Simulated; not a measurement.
# ZrH₄ (triplet): PBE, r2SCAN, PBE0, B3LYP, CAM-B3LYP over vertical spin and charge gaps and displaced geometries, def2-SVP, part 2 of 3

The steps go on from the part before.

### Step 17. PBE0, charge 0, singlet

in.yaml reads:

```yaml
crystal:
  periodic: [false, false, false]
  atoms:
    - {symbol: Zr, position_ang: [0.000000, 0.028898, 0.000000]}
    - {symbol: H, position_ang: [0.462564, -0.653853, -1.752161]}
    - {symbol: H, position_ang: [0.462564, -0.653853, 1.752161]}
    - {symbol: H, position_ang: [-0.462564, -0.653853, -1.752161]}
    - {symbol: H, position_ang: [-0.462564, -0.653853, 1.752161]}
basis:
  gaussian: {orbitals: def2-SVP}
magnetization: {spin_polarized: true, initial_magnetization: 0}
hamiltonian: {xc: {name: PBE0}}
output: {forces: true, orbitals: {seedname: orbitals}}
```

Run with:

```sh
$ dft run in.yaml --threads 1 --pin off --events-out ev --progress --plain --max-ram 2393MiB
```

What it wrote:

```text
Functional definition: PBE0
  name "PBE0"
  cite "Adamo & Barone, J. Chem. Phys. 110, 6158 (1999) doi:10.1063/1.478522"
  cite "Perdew, Burke & Ernzerhof, Phys. Rev. Lett. 77, 3865 (1996) doi:10.1103/PhysRevLett.77.3865"
  parent pbe
  parameter a = 0.25
  parameter kappa = 0.804
  parameter beta = 0.06672455060314922
  exchange = (1 - a)*pbe_x(kappa = kappa, mu = beta*pi^2/3) + a*exact_x
  correlation = pbe_c(beta = beta)
542 factors; integrals over basis functions are off by at most 9.0e-4 eV
mean field evaluation 1: about -1337.5767 eV, gradient 1.1e1 eV
mean field evaluation 2: about -1337.4019 eV, gradient 1.3e1 eV
mean field evaluation 4: about -1338.6493 eV, gradient 4.7e-1 eV
mean field evaluation 8: about -1338.6514 eV, gradient 5.7e-2 eV
mean field evaluation 16: about -1338.7532 eV, gradient 7.0e-1 eV
mean field evaluation 32: about -1339.1192 eV, gradient 3.2e-5 eV
mean field evaluation 64: about -1338.5727 eV, gradient 3.7e0 eV
mean field evaluation 96: about -1339.0981 eV, gradient 3.2e-1 eV
mean field -1339.11920317 eV, -49.2117230289 hartree, gradient 2.8e-6 eV, S^2 0.978623; 10 other end points of the search recorded, 0 dependent functions left out
the calculation of the forces begins
reference -1339.11924694 eV, -49.2117246375 hartree; 8, 8 occupied and 43, 43 virtual orbitals, 542 factors
Total energy: -1339.11924694 eV, -49.2117246375 hartree
Atom 0 at     0.000000     0.028898     0.000000 Å, force    -0.000003    -0.255612     0.000000 eV/Å
Atom 1 at     0.462564    -0.653853    -1.752161 Å, force    -0.105166     0.063903    -0.074139 eV/Å
Atom 2 at     0.462564    -0.653853     1.752161 Å, force    -0.105166     0.063903     0.074139 eV/Å
Atom 3 at    -0.462564    -0.653853    -1.752161 Å, force     0.105167     0.063903    -0.074139 eV/Å
Atom 4 at    -0.462564    -0.653853     1.752161 Å, force     0.105167     0.063903     0.074139 eV/Å
Dipole moment:    -0.000001     0.210415    -0.000000 e Å
```

Run time: 14 s. Hardware: 1 thread of Arm Neoverse V1, shared host.

From the report: ⟨S²⟩ of the determinant 0.979 (pure singlet: 0.00). The determinant of PBE0 (⟨S²⟩ 0.98) is far from a pure spin state, so its energy mixes those of several spin states; that is harmless only where they are near-degenerate.

From charge 0, triplet: +0.131 eV.

Orbitals, density, ELF and potential are computed afterwards from the orbital file.

Frontier orbitals at PBE0/def2-SVP (alpha spin), with the share of their density that lies nearest to each atom:

```csv
orbital,energy (eV),lies on
HOMO,-4.39,"Zr1 70 %; H2, H3 about 11 % each"
LUMO,-1.78,"Zr1 37 %; H4, H5 about 20 % each; H2, H3 about 11 % each"
```

ELF in a plane through or near 4 of the atoms.

Ten even steps from ' ' (0.00) to '@' (1.00):
```
                                                        
                                                        
                ......            ......                
            ..::----::....    ....::----::..            
        ..::==++**++==--::......--==++**++==::..        
        ::==##%%%%##++--::....::--++##%%%%##==::        
        --**%%@@@@@@**==::::::::==**%%@@@@%%**--        
      ..==##@@@@@@@@**------------**@@@@@@@@##--        
        --##@@@@@@@@**::==****==::++@@@@@@@@##--        
        --##@@@@@@@@==..==####==..==@@@@@@@@##--        
        --##@@@@@@@@==..==####==..==@@@@@@@@##--        
        --##@@@@@@@@**::==****==::++@@@@@@@@##--        
      ..==##@@@@@@@@**------------**@@@@@@@@##==        
        --**%%@@@@@@**==::..::::==**%%@@@@%%**--        
        ::==##%%%%##++--::....::--++##%%%%##==::        
        ..::==++**++==--........--==++**++==::..        
            ..::----::....    ....::----::..            
                ......            ......                
                                                        
                                                        
```
The map spans 8.7 Å across and 6.1 Å up, centred on the molecule. Atoms in the plane (x, y in Å): H2 (1.8, 0.5), H3 (-1.8, 0.5), H4 (1.8, -0.5), H5 (-1.8, -0.5).

log10 of the density (e/Å³) in the same plane.

Ten even steps from ' ' (-4.0) to '@' (0.3):
```
            ....::::::::::::::::::::::::....            
          ..::::::--------------------::::::..          
        ..::::------================------::::..        
      ..::----============================----::..      
    ..::--====++++++++++++++++++++++++++++====--::..    
    ..----==++****************************++==----..    
    ..--==++**############################**++==--..    
  ..::--==**##%%%%%%%%##%%%%%%%%##%%%%%%%%##**==--::..  
  ..::--++**##%%@@@@%%%%%%@@@@%%%%%%@@@@%%##**++--::..  
  ..::==++**##%%@@@@%%%%@@@@@@@@%%%%@@@@%%##**++--::..  
  ..::==++**##%%@@@@%%%%@@@@@@@@%%%%@@@@%%##**++--::..  
  ..::--++**##%%@@@@%%%%%%@@@@%%%%%%@@@@%%##**++--::..  
  ..::--==**####%%%%%%##%%%%%%%%##%%%%%%%%##**==--::..  
    ..--==++**############################**++==--..    
    ..--====++****************************++====--..    
    ..::--====++++++++++++++++++++++++++++====--::..    
      ..::----============================----::..      
      ....::::----====================----::::..        
          ..::::::--------------------::::::..          
            ....::::::::::::::::::::::::....            
```
The map spans 8.7 Å across and 6.1 Å up, centred on the molecule. Atoms in the plane (x, y in Å): H2 (1.8, 0.5), H3 (-1.8, 0.5), H4 (1.8, -0.5), H5 (-1.8, -0.5).

On the surface of density 0.002 e/bohr³ the electrostatic potential runs from -0.21 to 3.10 V.

The spin density lies nearest to Zr1 65 % (both signs); H4, H5 about 9 % each (beta excess); H2, H3 about 9 % each.

### Step 18. PBE0, charge 0, quintet

in.yaml: that of step 17 with these lines changed.

```diff
@@ -10,4 +10,4 @@
   gaussian: {orbitals: def2-SVP}
-magnetization: {spin_polarized: true, initial_magnetization: 0}
+magnetization: {spin_polarized: true, initial_magnetization: 4}
 hamiltonian: {xc: {name: PBE0}}
-output: {forces: true, orbitals: {seedname: orbitals}}
+output: {orbitals: {seedname: orbitals}}
```

Same command.

What it wrote, shortened:

```text
Functional definition: PBE0
  name "PBE0"
  cite "Adamo & Barone, J. Chem. Phys. 110, 6158 (1999) doi:10.1063/1.478522"
  cite "Perdew, Burke & Ernzerhof, Phys. Rev. Lett. 77, 3865 (1996) doi:10.1103/PhysRevLett.77.3865"
  parent pbe
[...]
585 factors; their error is unknown
[...]
mean field -1338.92361549 eV, -49.2045353144 hartree, gradient 1.5e-6 eV, S^2 6.002445; 4 other end points of the search recorded, 0 dependent functions left out
reference -1338.92366259 eV, -49.2045370452 hartree; 10, 6 occupied and 41, 45 virtual orbitals, 585 factors
Total energy: -1338.92366259 eV, -49.2045370452 hartree
```

Wall time 8 s (1 thread of Arm Neoverse V1, shared host).

From the report: ⟨S²⟩ of the determinant 6.002 (pure quintet: 6.00).

From charge 0, triplet: +0.327 eV.

### Step 19. PBE0, charge 1, doublet

in.yaml: that of step 18 with these lines changed.

```diff
@@ -10,3 +10,4 @@
   gaussian: {orbitals: def2-SVP}
-magnetization: {spin_polarized: true, initial_magnetization: 4}
+total_charge: 1
+magnetization: {spin_polarized: true, initial_magnetization: 1}
 hamiltonian: {xc: {name: PBE0}}
```

The command is unchanged.

What it wrote, shortened:

```text
Functional definition: PBE0
  name "PBE0"
  cite "Adamo & Barone, J. Chem. Phys. 110, 6158 (1999) doi:10.1063/1.478522"
  cite "Perdew, Burke & Ernzerhof, Phys. Rev. Lett. 77, 3865 (1996) doi:10.1103/PhysRevLett.77.3865"
  parent pbe
[...]
585 factors; their error is unknown
[...]
mean field -1333.03603722 eV, -48.9881708035 hartree, gradient 5.4e-6 eV, S^2 0.930811; 6 other end points of the search recorded, 0 dependent functions left out
reference -1333.03606814 eV, -48.9881719400 hartree; 8, 7 occupied and 43, 44 virtual orbitals, 585 factors
Total energy: -1333.03606814 eV, -48.9881719400 hartree
```

Wall time 12 s (1 thread of Arm Neoverse V1, shared host).

From the report: ⟨S²⟩ of the determinant 0.931 (pure doublet: 0.75).

From charge 0, triplet: +6.214 eV.

### Step 20. PBE0, charge 1, quartet

in.yaml: that of step 19 with these lines changed.

```diff
@@ -11,3 +11,3 @@
 total_charge: 1
-magnetization: {spin_polarized: true, initial_magnetization: 1}
+magnetization: {spin_polarized: true, initial_magnetization: 3}
 hamiltonian: {xc: {name: PBE0}}
```

The command is unchanged.

What it wrote, shortened:

```text
Functional definition: PBE0
  name "PBE0"
  cite "Adamo & Barone, J. Chem. Phys. 110, 6158 (1999) doi:10.1063/1.478522"
  cite "Perdew, Burke & Ernzerhof, Phys. Rev. Lett. 77, 3865 (1996) doi:10.1103/PhysRevLett.77.3865"
  parent pbe
[...]
585 factors; their error is unknown
[...]
mean field -1333.03902423 eV, -48.9882805743 hartree, gradient 1.4e-5 eV, S^2 3.752883; 4 other end points of the search recorded, 0 dependent functions left out
reference -1333.03906565 eV, -48.9882820963 hartree; 9, 6 occupied and 42, 45 virtual orbitals, 585 factors
Total energy: -1333.03906565 eV, -48.9882820963 hartree
```

Run time: 5.5 s. Hardware: 1 thread of Arm Neoverse V1, shared host.

From the report: ⟨S²⟩ of the determinant 3.753 (pure quartet: 3.75).

From charge 0, triplet: +6.211 eV.

### Step 21. PBE0, displaced geometry v1

in.yaml reads:

```yaml
crystal:
  periodic: [false, false, false]
  atoms:
    - {symbol: Zr, position_ang: [0.001136, 0.028856, 0.001739]}
    - {symbol: H, position_ang: [0.462867, -0.670037, -1.761575]}
    - {symbol: H, position_ang: [0.510831, -0.610727, 1.700134]}
    - {symbol: H, position_ang: [-0.517074, -0.673541, -1.774386]}
    - {symbol: H, position_ang: [-0.559458, -0.657362, 1.678447]}
basis:
  gaussian: {orbitals: def2-SVP}
magnetization: {spin_polarized: true, initial_magnetization: 2}
hamiltonian: {xc: {name: PBE0}}
output: {orbitals: {seedname: orbitals}}
```

Same command.

What it wrote, shortened:

```text
Functional definition: PBE0
  name "PBE0"
  cite "Adamo & Barone, J. Chem. Phys. 110, 6158 (1999) doi:10.1063/1.478522"
  cite "Perdew, Burke & Ernzerhof, Phys. Rev. Lett. 77, 3865 (1996) doi:10.1103/PhysRevLett.77.3865"
  parent pbe
[...]
585 factors; their error is unknown
[...]
mean field -1339.23614497 eV, -49.2160205608 hartree, gradient 1.8e-5 eV, S^2 2.005177; 6 other end points of the search recorded, 0 dependent functions left out
reference -1339.23619078 eV, -49.2160222443 hartree; 9, 7 occupied and 42, 44 virtual orbitals, 585 factors
Total energy: -1339.23619078 eV, -49.2160222443 hartree
```

Run time: 4.3 s. Hardware: 1 thread of Arm Neoverse V1, shared host.

From the report: ⟨S²⟩ of the determinant 2.005 (pure triplet: 2.00).

From charge 0, triplet: +0.014 eV.

The fields below are evaluated on a grid from the run's orbitals.

Frontier orbitals at PBE0/def2-SVP (alpha spin), with the share of their density that lies nearest to each atom:

```csv
orbital,energy (eV),lies on
HOMO,-4.59,"Zr1 74 %; H2, H3 about 9 % each"
LUMO,-1.59,"Zr1 44 %; H2, H3, H4 about 15 % each; H5 12 %"
```

ELF in a plane through or near 4 of the atoms.

Values, 10 rows by 14 columns:
```
0.00 0.00 0.00 0.00 0.00 0.00 0.00 0.00 0.00 0.00 0.00 0.00 0.00 0.00
0.00 0.00 0.00 0.06 0.20 0.15 0.04 0.02 0.10 0.29 0.24 0.04 0.00 0.00
0.00 0.00 0.09 0.45 0.62 0.49 0.15 0.06 0.36 0.73 0.75 0.45 0.04 0.00
0.00 0.00 0.39 0.93 0.98 0.76 0.28 0.18 0.52 0.97 0.99 0.86 0.19 0.00
0.00 0.00 0.38 0.95 1.00 0.64 0.42 0.68 0.34 0.97 0.99 0.78 0.12 0.00
0.00 0.00 0.31 0.94 0.99 0.47 0.34 0.72 0.19 0.89 0.95 0.56 0.04 0.00
0.00 0.01 0.47 0.96 1.00 0.77 0.31 0.40 0.50 0.98 0.99 0.82 0.13 0.00
0.00 0.00 0.23 0.70 0.87 0.62 0.26 0.17 0.53 0.90 0.92 0.63 0.08 0.00
0.00 0.00 0.02 0.24 0.42 0.34 0.12 0.08 0.29 0.55 0.53 0.18 0.01 0.00
0.00 0.00 0.00 0.00 0.01 0.02 0.01 0.01 0.03 0.04 0.01 0.00 0.00 0.00
```
The map spans 8.7 Å across and 6.3 Å up, centred on the molecule. Atoms in the plane (x, y in Å): H2 (-1.7, 0.5), H3 (1.7, 0.5), H4 (-1.7, -0.5), H5 (1.7, -0.6).

On the surface of density 0.002 e/bohr³ the electrostatic potential runs from -0.53 to 2.97 V.

The spin density lies nearest to Zr1 66 %; H2, H4 about 10 % each; H3, H5 about 7 % each.

### Step 22. PBE0, displaced geometry v2

in.yaml reads:

```yaml
crystal:
  periodic: [false, false, false]
  atoms:
    - {symbol: Zr, position_ang: [0.003878, 0.030945, 0.000472]}
    - {symbol: H, position_ang: [0.301568, -0.643432, -1.740095]}
    - {symbol: H, position_ang: [0.378188, -0.675856, 1.756047]}
    - {symbol: H, position_ang: [-0.463831, -0.731126, -1.730061]}
    - {symbol: H, position_ang: [-0.566890, -0.750259, 1.671378]}
basis:
  gaussian: {orbitals: def2-SVP}
magnetization: {spin_polarized: true, initial_magnetization: 2}
hamiltonian: {xc: {name: PBE0}}
output: {orbitals: {seedname: orbitals}}
```

The command is unchanged.

What it wrote, shortened:

```text
Functional definition: PBE0
  name "PBE0"
  cite "Adamo & Barone, J. Chem. Phys. 110, 6158 (1999) doi:10.1063/1.478522"
  cite "Perdew, Burke & Ernzerhof, Phys. Rev. Lett. 77, 3865 (1996) doi:10.1103/PhysRevLett.77.3865"
  parent pbe
[...]
585 factors; their error is unknown
[...]
mean field -1339.03976431 eV, -49.2088037045 hartree, gradient 1.1e-5 eV, S^2 2.009182; 6 other end points of the search recorded, 0 dependent functions left out
reference -1339.03980872 eV, -49.2088053368 hartree; 9, 7 occupied and 42, 44 virtual orbitals, 585 factors
Total energy: -1339.03980872 eV, -49.2088053368 hartree
```

It took 8 s on 1 thread of Arm Neoverse V1, shared host.

From the report: ⟨S²⟩ of the determinant 2.009 (pure triplet: 2.00).

From charge 0, triplet: +0.211 eV.

### Step 23. B3LYP, charge 0, triplet

in.yaml reads:

```yaml
crystal:
  periodic: [false, false, false]
  atoms:
    - {symbol: Zr, position_ang: [0.000000, 0.028898, 0.000000]}
    - {symbol: H, position_ang: [0.462564, -0.653853, -1.752161]}
    - {symbol: H, position_ang: [0.462564, -0.653853, 1.752161]}
    - {symbol: H, position_ang: [-0.462564, -0.653853, -1.752161]}
    - {symbol: H, position_ang: [-0.462564, -0.653853, 1.752161]}
basis:
  gaussian: {orbitals: def2-SVP}
magnetization: {spin_polarized: true, initial_magnetization: 2}
hamiltonian: {xc: {name: B3LYP}}
```

The command is unchanged.

What it wrote, shortened:

```text
Functional definition: B3LYP
  name "B3LYP"
  cite "Stephens, Devlin, Chabalowski & Frisch, J. Phys. Chem. 98, 11623 (1994) doi:10.1021/j100096a001"
  cite "Becke, Phys. Rev. A 38, 3098 (1988) doi:10.1103/PhysRevA.38.3098"
  cite "Lee, Yang & Parr, Phys. Rev. B 37, 785 (1988) doi:10.1103/PhysRevB.37.785"
  cite "Vosko, Wilk & Nusair, Can. J. Phys. 58, 1200 (1980) doi:10.1139/p80-159"
[...]
554 factors; their error is unknown
[...]
mean field -1340.45656881 eV, -49.2608703096 hartree, gradient 7.4e-6 eV, S^2 2.000924; 3 other end points of the search recorded, 0 dependent functions left out
reference -1340.45681155 eV, -49.2608792301 hartree; 9, 7 occupied and 42, 44 virtual orbitals, 554 factors
Total energy: -1340.45681155 eV, -49.2608792301 hartree
```

It took 6.5 s on 1 thread of Arm Neoverse V1, shared host.

From the report: ⟨S²⟩ of the determinant 2.001 (pure triplet: 2.00).

### Step 24. B3LYP, charge 0, singlet

in.yaml: that of step 23 with these lines changed.

```diff
@@ -10,3 +10,3 @@
   gaussian: {orbitals: def2-SVP}
-magnetization: {spin_polarized: true, initial_magnetization: 2}
+magnetization: {spin_polarized: true, initial_magnetization: 0}
 hamiltonian: {xc: {name: B3LYP}}
```

The command is unchanged.

What it wrote, shortened:

```text
Functional definition: B3LYP
  name "B3LYP"
  cite "Stephens, Devlin, Chabalowski & Frisch, J. Phys. Chem. 98, 11623 (1994) doi:10.1021/j100096a001"
  cite "Becke, Phys. Rev. A 38, 3098 (1988) doi:10.1103/PhysRevA.38.3098"
  cite "Lee, Yang & Parr, Phys. Rev. B 37, 785 (1988) doi:10.1103/PhysRevB.37.785"
  cite "Vosko, Wilk & Nusair, Can. J. Phys. 58, 1200 (1980) doi:10.1139/p80-159"
[...]
554 factors; their error is unknown
[...]
mean field -1340.37198577 eV, -49.2577619401 hartree, gradient 8.7e-6 eV, S^2 0.934012; 13 other end points of the search recorded, 0 dependent functions left out
reference -1340.37222554 eV, -49.2577707518 hartree; 8, 8 occupied and 43, 43 virtual orbitals, 554 factors
Total energy: -1340.37222554 eV, -49.2577707518 hartree
```

It took 23 s on 1 thread of Arm Neoverse V1, shared host.

From the report: ⟨S²⟩ of the determinant 0.934 (pure singlet: 0.00). The determinant of B3LYP (⟨S²⟩ 0.93) is far from a pure spin state, so its energy mixes those of several spin states; that is harmless only where they are near-degenerate.

From charge 0, triplet: +0.085 eV.

### Step 25. B3LYP, charge 0, quintet

in.yaml: that of step 24 with these lines changed.

```diff
@@ -10,3 +10,3 @@
   gaussian: {orbitals: def2-SVP}
-magnetization: {spin_polarized: true, initial_magnetization: 0}
+magnetization: {spin_polarized: true, initial_magnetization: 4}
 hamiltonian: {xc: {name: B3LYP}}
```

The command is unchanged.

What it wrote, shortened:

```text
Functional definition: B3LYP
  name "B3LYP"
  cite "Stephens, Devlin, Chabalowski & Frisch, J. Phys. Chem. 98, 11623 (1994) doi:10.1021/j100096a001"
  cite "Becke, Phys. Rev. A 38, 3098 (1988) doi:10.1103/PhysRevA.38.3098"
  cite "Lee, Yang & Parr, Phys. Rev. B 37, 785 (1988) doi:10.1103/PhysRevB.37.785"
  cite "Vosko, Wilk & Nusair, Can. J. Phys. 58, 1200 (1980) doi:10.1139/p80-159"
[...]
554 factors; their error is unknown
[...]
mean field -1339.88042047 eV, -49.2396972489 hartree, gradient 9.1e-7 eV, S^2 6.001454; 4 other end points of the search recorded, 0 dependent functions left out
reference -1339.88066017 eV, -49.2397060575 hartree; 10, 6 occupied and 41, 45 virtual orbitals, 554 factors
Total energy: -1339.88066017 eV, -49.2397060575 hartree
```

It took 9 s on 1 thread of Arm Neoverse V1, shared host.

From the report: ⟨S²⟩ of the determinant 6.001 (pure quintet: 6.00).

From charge 0, triplet: +0.576 eV.

### Step 26. B3LYP, charge 1, doublet

in.yaml: that of step 25 with these lines changed.

```diff
@@ -10,3 +10,4 @@
   gaussian: {orbitals: def2-SVP}
-magnetization: {spin_polarized: true, initial_magnetization: 4}
+total_charge: 1
+magnetization: {spin_polarized: true, initial_magnetization: 1}
 hamiltonian: {xc: {name: B3LYP}}
```

The command is unchanged.

What it wrote, shortened:

```text
Functional definition: B3LYP
  name "B3LYP"
  cite "Stephens, Devlin, Chabalowski & Frisch, J. Phys. Chem. 98, 11623 (1994) doi:10.1021/j100096a001"
  cite "Becke, Phys. Rev. A 38, 3098 (1988) doi:10.1103/PhysRevA.38.3098"
  cite "Lee, Yang & Parr, Phys. Rev. B 37, 785 (1988) doi:10.1103/PhysRevB.37.785"
  cite "Vosko, Wilk & Nusair, Can. J. Phys. 58, 1200 (1980) doi:10.1139/p80-159"
[...]
554 factors; their error is unknown
[...]
mean field -1334.17789473 eV, -49.0301332930 hartree, gradient 7.3e-6 eV, S^2 0.769151; 8 other end points of the search recorded, 0 dependent functions left out
reference -1334.17811780 eV, -49.0301414908 hartree; 8, 7 occupied and 43, 44 virtual orbitals, 554 factors
Total energy: -1334.17811780 eV, -49.0301414908 hartree
```

It took 22 s on 1 thread of Arm Neoverse V1, shared host.

From the report: ⟨S²⟩ of the determinant 0.769 (pure doublet: 0.75).

From charge 0, triplet: +6.279 eV.

### Step 27. B3LYP, charge 1, quartet

in.yaml: that of step 26 with these lines changed.

```diff
@@ -11,3 +11,3 @@
 total_charge: 1
-magnetization: {spin_polarized: true, initial_magnetization: 1}
+magnetization: {spin_polarized: true, initial_magnetization: 3}
 hamiltonian: {xc: {name: B3LYP}}
```

The command is unchanged.

What it wrote, shortened:

```text
Functional definition: B3LYP
  name "B3LYP"
  cite "Stephens, Devlin, Chabalowski & Frisch, J. Phys. Chem. 98, 11623 (1994) doi:10.1021/j100096a001"
  cite "Becke, Phys. Rev. A 38, 3098 (1988) doi:10.1103/PhysRevA.38.3098"
  cite "Lee, Yang & Parr, Phys. Rev. B 37, 785 (1988) doi:10.1103/PhysRevB.37.785"
  cite "Vosko, Wilk & Nusair, Can. J. Phys. 58, 1200 (1980) doi:10.1139/p80-159"
[...]
554 factors; their error is unknown
[...]
mean field -1334.04260018 eV, -49.0251613099 hartree, gradient 1.0e-5 eV, S^2 3.751653; 4 other end points of the search recorded, 0 dependent functions left out
reference -1334.04283744 eV, -49.0251700290 hartree; 9, 6 occupied and 42, 45 virtual orbitals, 554 factors
Total energy: -1334.04283744 eV, -49.0251700290 hartree
```

Wall time 5.5 s (1 thread of Arm Neoverse V1, shared host).

From the report: ⟨S²⟩ of the determinant 3.752 (pure quartet: 3.75).

From charge 0, triplet: +6.414 eV.

### Step 28. B3LYP, displaced geometry v1

in.yaml reads:

```yaml
crystal:
  periodic: [false, false, false]
  atoms:
    - {symbol: Zr, position_ang: [0.001136, 0.028856, 0.001739]}
    - {symbol: H, position_ang: [0.462867, -0.670037, -1.761575]}
    - {symbol: H, position_ang: [0.510831, -0.610727, 1.700134]}
    - {symbol: H, position_ang: [-0.517074, -0.673541, -1.774386]}
    - {symbol: H, position_ang: [-0.559458, -0.657362, 1.678447]}
basis:
  gaussian: {orbitals: def2-SVP}
magnetization: {spin_polarized: true, initial_magnetization: 2}
hamiltonian: {xc: {name: B3LYP}}
```

Launched as before.

What it wrote, shortened:

```text
Functional definition: B3LYP
  name "B3LYP"
  cite "Stephens, Devlin, Chabalowski & Frisch, J. Phys. Chem. 98, 11623 (1994) doi:10.1021/j100096a001"
  cite "Becke, Phys. Rev. A 38, 3098 (1988) doi:10.1103/PhysRevA.38.3098"
  cite "Lee, Yang & Parr, Phys. Rev. B 37, 785 (1988) doi:10.1103/PhysRevB.37.785"
  cite "Vosko, Wilk & Nusair, Can. J. Phys. 58, 1200 (1980) doi:10.1139/p80-159"
[...]
554 factors; their error is unknown
[...]
mean field -1340.43571736 eV, -49.2601040332 hartree, gradient 1.8e-5 eV, S^2 2.002603; 6 other end points of the search recorded, 0 dependent functions left out
reference -1340.43596175 eV, -49.2601130140 hartree; 9, 7 occupied and 42, 44 virtual orbitals, 554 factors
Total energy: -1340.43596175 eV, -49.2601130140 hartree
```

Run time: 4.2 s. Hardware: 1 thread of Arm Neoverse V1, shared host.

From the report: ⟨S²⟩ of the determinant 2.003 (pure triplet: 2.00).

From charge 0, triplet: +0.021 eV.

[end of part 2 of 3]
